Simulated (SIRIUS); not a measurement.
# HfN (Fm-3m) in SIRIUS: equation of state, part 2 of 2


## 9. Single point, PBEsol, 10.79 Å³/atom (volume scaled by 0.94)

sirius.json

```json
{
  "control": {
    "processing_unit": "cpu",
    "verbosity": 2,
    "num_bands_to_print": 16,
    "print_forces": true,
    "print_stress": true
  },
  "parameters": {
    "electronic_structure_method": "pseudopotential",
    "xc_functionals": ["XC_GGA_X_PBE_SOL", "XC_GGA_C_PBE_SOL"],
    "gk_cutoff": 9.2,
    "pw_cutoff": 18.4,
    "ngridk": [10, 10, 10],
    "shiftk": [0, 0, 0],
    "smearing": "fermi_dirac",
    "smearing_width": 0.0018374661,
    "num_bands": 16,
    "num_mag_dims": 0,
    "num_dft_iter": 100,
    "energy_tol": 1e-08,
    "density_tol": 1e-06
  },
  "iterative_solver": {
    "type": "davidson",
    "min_tolerance": 1e-09,
    "tolerance_scale": [0.1, 0.25]
  },
  "mixer": {
    "type": "anderson",
    "beta": 0.7,
    "max_history": 8
  },
  "settings": {
    "tol_ne": 1e-10,
    "pseudo_grid_cutoff": 6.5
  },
  "unit_cell": {
    "lattice_vectors": [
      [0.0, 0.707106781187, 0.707106781187],
      [0.707106781187, 0.0, 0.707106781187],
      [0.707106781187, 0.707106781187, 0.0]
    ],
    "lattice_vectors_scale": 5.9060290399,
    "atom_coordinate_units": "lattice",
    "atom_types": ["Hf", "N"],
    "atom_files": {
      "N": "N.json",
      "Hf": "Hf.json"
    },
    "atoms": {
      "Hf": [
        [0.0, 0.0, 0.0]
      ],
      "N": [
        [0.5, 0.5, 0.5]
      ]
    }
  }
}
```

Potentials or basis: PseudoDojo 0.4.1 PBEsol standard (scalar relativistic).

Started as:

```
> upf_to_json N.upf
> upf_to_json Hf.upf
> OMP_NUM_THREADS=1 sirius.scf --input=sirius.json --output=out.json --task=0
```

The log of the run:

```text
[info] SIRIUS version : 7.10.0
[info] number of MPI ranks           : 1
[info] MPI grid                      : 1 1
[info] maximum number of OMP threads : 1
[fft] FFT context for density and potential
[fft] =====================================
[fft]   comm size                             : 1
[fft]   plane wave cutoff                     : 18.4
[fft]   grid size                             : 40 40 40   total : 64000
[fft]   grid limits                           : -19 20   -19 20   -19 20
[fft]   number of G-vectors within the cutoff : 7677
[fft]   local number of G-vectors             : 7677
[fft]   number of G-shells                    : 444
[fft] FFT context for coarse grid
[fft] =====================================
[fft]   comm size                             : 1
[fft]   plane wave cutoff                     : 18.4
[fft]   grid size                             : 40 40 40   total : 64000
[fft]   grid limits                           : -19 20   -19 20   -19 20
[fft]   number of G-vectors within the cutoff : 7677
[fft]   local number of G-vectors             : 7677
[fft]   number of G-shells                    : 444
[unit cell] lattice vectors
[unit cell]   a1 :       0.0000000000      4.1761931840      4.1761931840
[unit cell]   a2 :       4.1761931840      0.0000000000      4.1761931840
[unit cell]   a3 :       4.1761931840      4.1761931840      0.0000000000
[unit cell] reciprocal lattice vectors
[unit cell]   b1 :      -0.7522622913      0.7522622913      0.7522622913
[unit cell]   b2 :       0.7522622913     -0.7522622913      0.7522622913
[unit cell]   b3 :       0.7522622913      0.7522622913     -0.7522622913
[unit cell] unit cell volume :       145.67054207 [a.u.^3]
[unit cell] 1/sqrt(omega)    :         0.08285412
[unit cell] MT volume        :         0.00000000 ( 0.00%)
[unit cell] IT volume        :       145.67054207 (100.00%)
[unit cell] number of atom types : 2
[unit cell] type id : 0 symbol : Hf mt_radius :  16.550000 num_atoms : 1
[unit cell] type id : 1 symbol :  N mt_radius :  10.570000 num_atoms : 1
[unit cell] total number of atoms : 2
[unit cell] number of symmetry classes : 2
[unit cell] number of PAW atoms : 0
[unit cell] atom id  type id  class id             position                      vector_field
[unit cell] ------------------------------------------------------------------------------------------
[unit cell]      0        0        0      0.00000   0.00000   0.00000      0.00000   0.00000   0.00000
[unit cell]      1        1        1      0.50000   0.50000   0.50000      0.00000   0.00000   0.00000
[unit cell] atom id         position (Cartesian, a.u.)
[unit cell] ---------------------------------------------
[unit cell]      0       0.000000    0.000000    0.000000
[... 344 lines left out ...]
[find] +------------------------------+
[diagonalize] iterative solver tolerance (occupied, empty): 1e-09 1e-09
[diagonalize] average number of iterations: 1
[diagonalize] Lowest band energies
[diagonalize] ik:    0   -1.563500   -0.400970   -0.400970   -0.400970    0.075034    0.618042    0.618042    0.618042    0.715216    0.715216    0.715216    0.807957    0.807957    0.819533    1.085418    1.687514
[diagonalize] ik:    1   -1.563204   -0.405844   -0.401349   -0.401349    0.084838    0.582672    0.595561    0.595561    0.725261    0.728375    0.728375    0.837975    0.837975    0.844627    1.115496    1.569993
[diagonalize] ik:    2   -1.562428   -0.417985   -0.402332   -0.402332    0.111006    0.518146    0.555133    0.555133    0.741723    0.761023    0.761023    0.897578    0.905007    0.905007    1.189008    1.444121
[diagonalize] ik:    3   -1.561464   -0.431941   -0.403530   -0.403530    0.145598    0.455529    0.519944    0.519944    0.770852    0.807420    0.807420    0.942113    0.981713    0.981713    1.234978    1.369303
[diagonalize] ik:    4   -1.560680   -0.442526   -0.404487   -0.404487    0.177801    0.407463    0.497219    0.497219    0.817612    0.855792    0.855792    0.940692    1.050383    1.050383    1.218041    1.261905
[diagonalize] ...
[diagonalize] ik:   42   -1.559488   -0.428824   -0.428819   -0.412132    0.148717    0.474056    0.524287    0.526732    0.742865    0.826675    0.923641    0.966137    1.011071    1.132979    1.194328    1.223409
[diagonalize] ik:   43   -1.559357   -0.436249   -0.417721   -0.416136    0.124509    0.529699    0.546600    0.554844    0.648368    0.909254    0.922945    0.954083    0.986444    1.061852    1.117010    1.324975
[diagonalize] ik:   44   -1.559611   -0.432829   -0.421973   -0.413053    0.147681    0.475554    0.522015    0.528678    0.734193    0.833724    0.932213    0.939931    1.023978    1.123298    1.164587    1.253549
[diagonalize] ik:   45   -1.559450   -0.430623   -0.425141   -0.414640    0.147890    0.479030    0.523410    0.525533    0.777152    0.780315    0.942664    0.967140    0.993353    1.148861    1.188419    1.237217
[diagonalize] ik:   46   -1.559353   -0.430678   -0.423604   -0.417261    0.140775    0.501587    0.525614    0.528591    0.729276    0.821974    0.952374    0.954486    0.986059    1.129413    1.183054    1.257071
[find] Charges and magnetic moments
[find] --------------------------------------------------------------------------------
[find] total charge          : 17.000000
[find] Energy
[find] --------------------------------------------------------------------------------
[find] valence_eval_sum               :      -1.59814028
[find] <rho|V^{XC}>                   :     -12.72174557
[find] <rho|E^{XC}>                   :     -17.34750858
[find] <mag|B^{XC}>                   :       0.00000000
[find] <rho|V^{H}>                    :      12.83800965
[find] one-electron contribution      :      -1.71440435 (Ha),      -3.42880870 (Ry)
[find] hartree contribution           :       6.41900482
[find] xc contribution                :     -17.34750858
[find] ewald contribution             :     -54.21262839
[find] PAW contribution               :       0.00000000
[find] smearing (-TS)                 :      -0.00022430
[find] SCF correction                 :       0.00000060
[find] Total energy                   :     -66.85553589 (Ha),    -133.71107179 (Ry)
[find] Free energy (E-TS)             :     -66.85576019 (Ha),    -133.71152038 (Ry)
[find] band gap (eV)                  :       0.00000000
[find] Efermi                         :       0.73173150
[find] iteration : 16, RMS : 9.258624341279e-07, energy difference : -5.033442107560e-09
[find] Hartree energy of density residual : 1.112015318076e-10
[find] bands are converged : true
[find] iterative solver converged : true
[find] converged after 17 SCF iterations!
[find] Charges and magnetic moments
[find] --------------------------------------------------------------------------------
[find] total charge          : 17.000000
[find] Energy
[find] --------------------------------------------------------------------------------
[find] valence_eval_sum               :      -1.59814028
[find] <rho|V^{XC}>                   :     -12.72174557
[find] <rho|E^{XC}>                   :     -17.34750858
[find] <mag|B^{XC}>                   :       0.00000000
[find] <rho|V^{H}>                    :      12.83800965
[find] one-electron contribution      :      -1.71440435 (Ha),      -3.42880870 (Ry)
[find] hartree contribution           :       6.41900482
[find] xc contribution                :     -17.34750858
[find] ewald contribution             :     -54.21262839
[find] PAW contribution               :       0.00000000
[find] smearing (-TS)                 :      -0.00022430
[find] SCF correction                 :       0.00000060
[find] Total energy                   :     -66.85553589 (Ha),    -133.71107179 (Ry)
[find] Free energy (E-TS)             :     -66.85576019 (Ha),    -133.71152038 (Ry)
[find] band gap (eV)                  :       0.00000000
[find] Efermi                         :       0.73173150
[ground_state] === stress tensor components [kbar] ===
[ground_state] === stress_kin ===
[ground_state] -29448.879029    0.000000   -0.000000
[ground_state]     0.000000-29448.879029   -0.000000
[ground_state]    -0.000000   -0.000000-29448.879029
[ground_state] === stress_har ===
[ground_state] -4321.478102    0.000000   -0.000000
[ground_state]     0.000000-4321.478102   -0.000000
[ground_state]    -0.000000   -0.000000-4321.478102
[ground_state] === stress_ewald ===
[ground_state] 36497.664807   -0.000000   -0.000000
[ground_state]    -0.00000036497.664807    0.000000
[ground_state]    -0.000000    0.00000036497.664807
[ground_state] === stress_vloc ===
[ground_state] -3267.346402    0.000000   -0.000000
[ground_state]     0.000000-3267.346402   -0.000000
[ground_state]    -0.000000   -0.000000-3267.346402
[ground_state] === stress_xc ===
[ground_state] -9215.480254    0.000000    0.000000
[ground_state]     0.000000-9215.480254   -0.000000
[ground_state]     0.000000   -0.000000-9215.480254
[ground_state] === stress_core ===
[ground_state] 17183.167609   -0.000000   -0.000000
[ground_state]    -0.00000017183.167609    0.000000
[ground_state]    -0.000000    0.00000017183.167609
[ground_state] === stress_nonloc ===
[ground_state] -7594.314251    0.000000    0.000000
[ground_state]     0.000000-7594.314251   -0.000000
[ground_state]     0.000000   -0.000000-7594.314251
[ground_state] === stress_us_nl ===
[ground_state] -7594.314251    0.000000    0.000000
[ground_state]     0.000000-7594.314251   -0.000000
[ground_state]     0.000000   -0.000000-7594.314251
[ground_state] === stress_total ===
[ground_state]  -166.665622   -0.000000   -0.000000
[ground_state]    -0.000000 -166.665622    0.000000
[ground_state]    -0.000000    0.000000 -166.665622
[ground_state] ==== total Forces in Ha/bohr =====
[ground_state] atom:    0, force:       0.0000000      0.0000000      0.0000000
[... 14 lines left out ...]
[ground_state] atom:    0, force:       0.0000000      0.0000000      0.0000000
[ground_state] atom:    1, force:       0.0000000      0.0000000      0.0000000
[~DFT_ground_state] local op. applied: 28368
[~DFT_ground_state] evp. work count: 7274.76
[~DFT_ground_state] number of iterative solver steps: 1826
```

What came out:

```
Free energy            : -1819.2379 eV
Pressure               : 16.7 GPa
Band gap on the k mesh : none (metal or under the smearing width)
```

## 10. Single point, PBEsol, 11.02 Å³/atom (volume scaled by 0.96)

Changes to sirius.json since step 9:

```diff
@@ -43,3 +43,3 @@
     ],
-    "lattice_vectors_scale": 5.9060290399,
+    "lattice_vectors_scale": 5.947622164,
     "atom_coordinate_units": "lattice",
```

Started as:

```
> upf_to_json N.upf
> upf_to_json Hf.upf
> OMP_NUM_THREADS=1 sirius.scf --input=sirius.json --output=out.json --task=0
```

Results (log left out):

* Free energy: -1819.2752 eV
* Pressure: 9.5 GPa
* Band gap on the k mesh: none (metal or under the smearing width)

## 11. Single point, PBEsol, 11.25 Å³/atom (volume scaled by 0.98)

Changes to sirius.json since step 10:

```diff
@@ -43,3 +43,3 @@
     ],
-    "lattice_vectors_scale": 5.947622164,
+    "lattice_vectors_scale": 5.9886415441,
     "atom_coordinate_units": "lattice",
```

Started as:

```
> upf_to_json N.upf
> upf_to_json Hf.upf
> OMP_NUM_THREADS=1 sirius.scf --input=sirius.json --output=out.json --task=0
```

The run converged. Its results:

```
Free energy            : -1819.2930 eV
Pressure               : 3.0 GPa
Band gap on the k mesh : none (metal or under the smearing width)
```

## 12. Single point, PBEsol, 11.71 Å³/atom (volume scaled by 1.02)

Changes to sirius.json since step 11:

```diff
@@ -43,3 +43,3 @@
     ],
-    "lattice_vectors_scale": 5.9886415441,
+    "lattice_vectors_scale": 6.0690355876,
     "atom_coordinate_units": "lattice",
```

Potentials or basis: PseudoDojo 0.4.1 PBEsol standard (scalar relativistic).

Started as:

```
> upf_to_json N.upf
> upf_to_json Hf.upf
> OMP_NUM_THREADS=1 sirius.scf --input=sirius.json --output=out.json --task=0
```

The run converged. Its results:

```yaml
Free_energy: -1819.2776 eV
Pressure: -8.0 GPa
Band_gap_on_the_k_mesh: none (metal or under the smearing width)
```

## 13. Single point, PBEsol, 11.94 Å³/atom (volume scaled by 1.04)

Changes to sirius.json since step 12:

```diff
@@ -43,3 +43,3 @@
     ],
-    "lattice_vectors_scale": 6.0690355876,
+    "lattice_vectors_scale": 6.1084460137,
     "atom_coordinate_units": "lattice",
```

Started as:

```
> upf_to_json N.upf
> upf_to_json Hf.upf
> OMP_NUM_THREADS=1 sirius.scf --input=sirius.json --output=out.json --task=0
```

It converged, with:

* Free energy: -1819.2479 eV
* Pressure: -12.7 GPa
* Band gap on the k mesh: none (metal or under the smearing width)

## 14. Single point, PBEsol, 12.17 Å³/atom (volume scaled by 1.06)

Changes to sirius.json since step 13:

```diff
@@ -43,3 +43,3 @@
     ],
-    "lattice_vectors_scale": 6.1084460137,
+    "lattice_vectors_scale": 6.1473543623,
     "atom_coordinate_units": "lattice",
```

Started as:

```
> upf_to_json N.upf
> upf_to_json Hf.upf
> OMP_NUM_THREADS=1 sirius.scf --input=sirius.json --output=out.json --task=0
```

Results (log left out):

| Item | Value |
| --- | --- |
| Free energy | -1819.2054 eV |
| Pressure | -16.9 GPa |
| Band gap on the k mesh | none (metal or under the smearing width) |

## 15. Equation of state, PBEsol

Potentials or basis: PseudoDojo 0.4.1 PBEsol standard (scalar relativistic).

This step only gathers the single runs of the series.

What came out:

```
Equilibrium volume                      : 11.37 Å³/atom
Bulk modulus                            : 287 GPa
Pressure derivative of the bulk modulus : 4.3
```

Energy against volume, from the lowest point:
```tsv
volume (Å³/atom)	energy (meV/atom)
10.793	27.64
11.023	8.98
11.252	0.10
11.482	0.00
11.712	7.79
11.941	22.66
12.171	43.90
```

The run has no spin-orbit coupling, so splittings on Hf are missing.
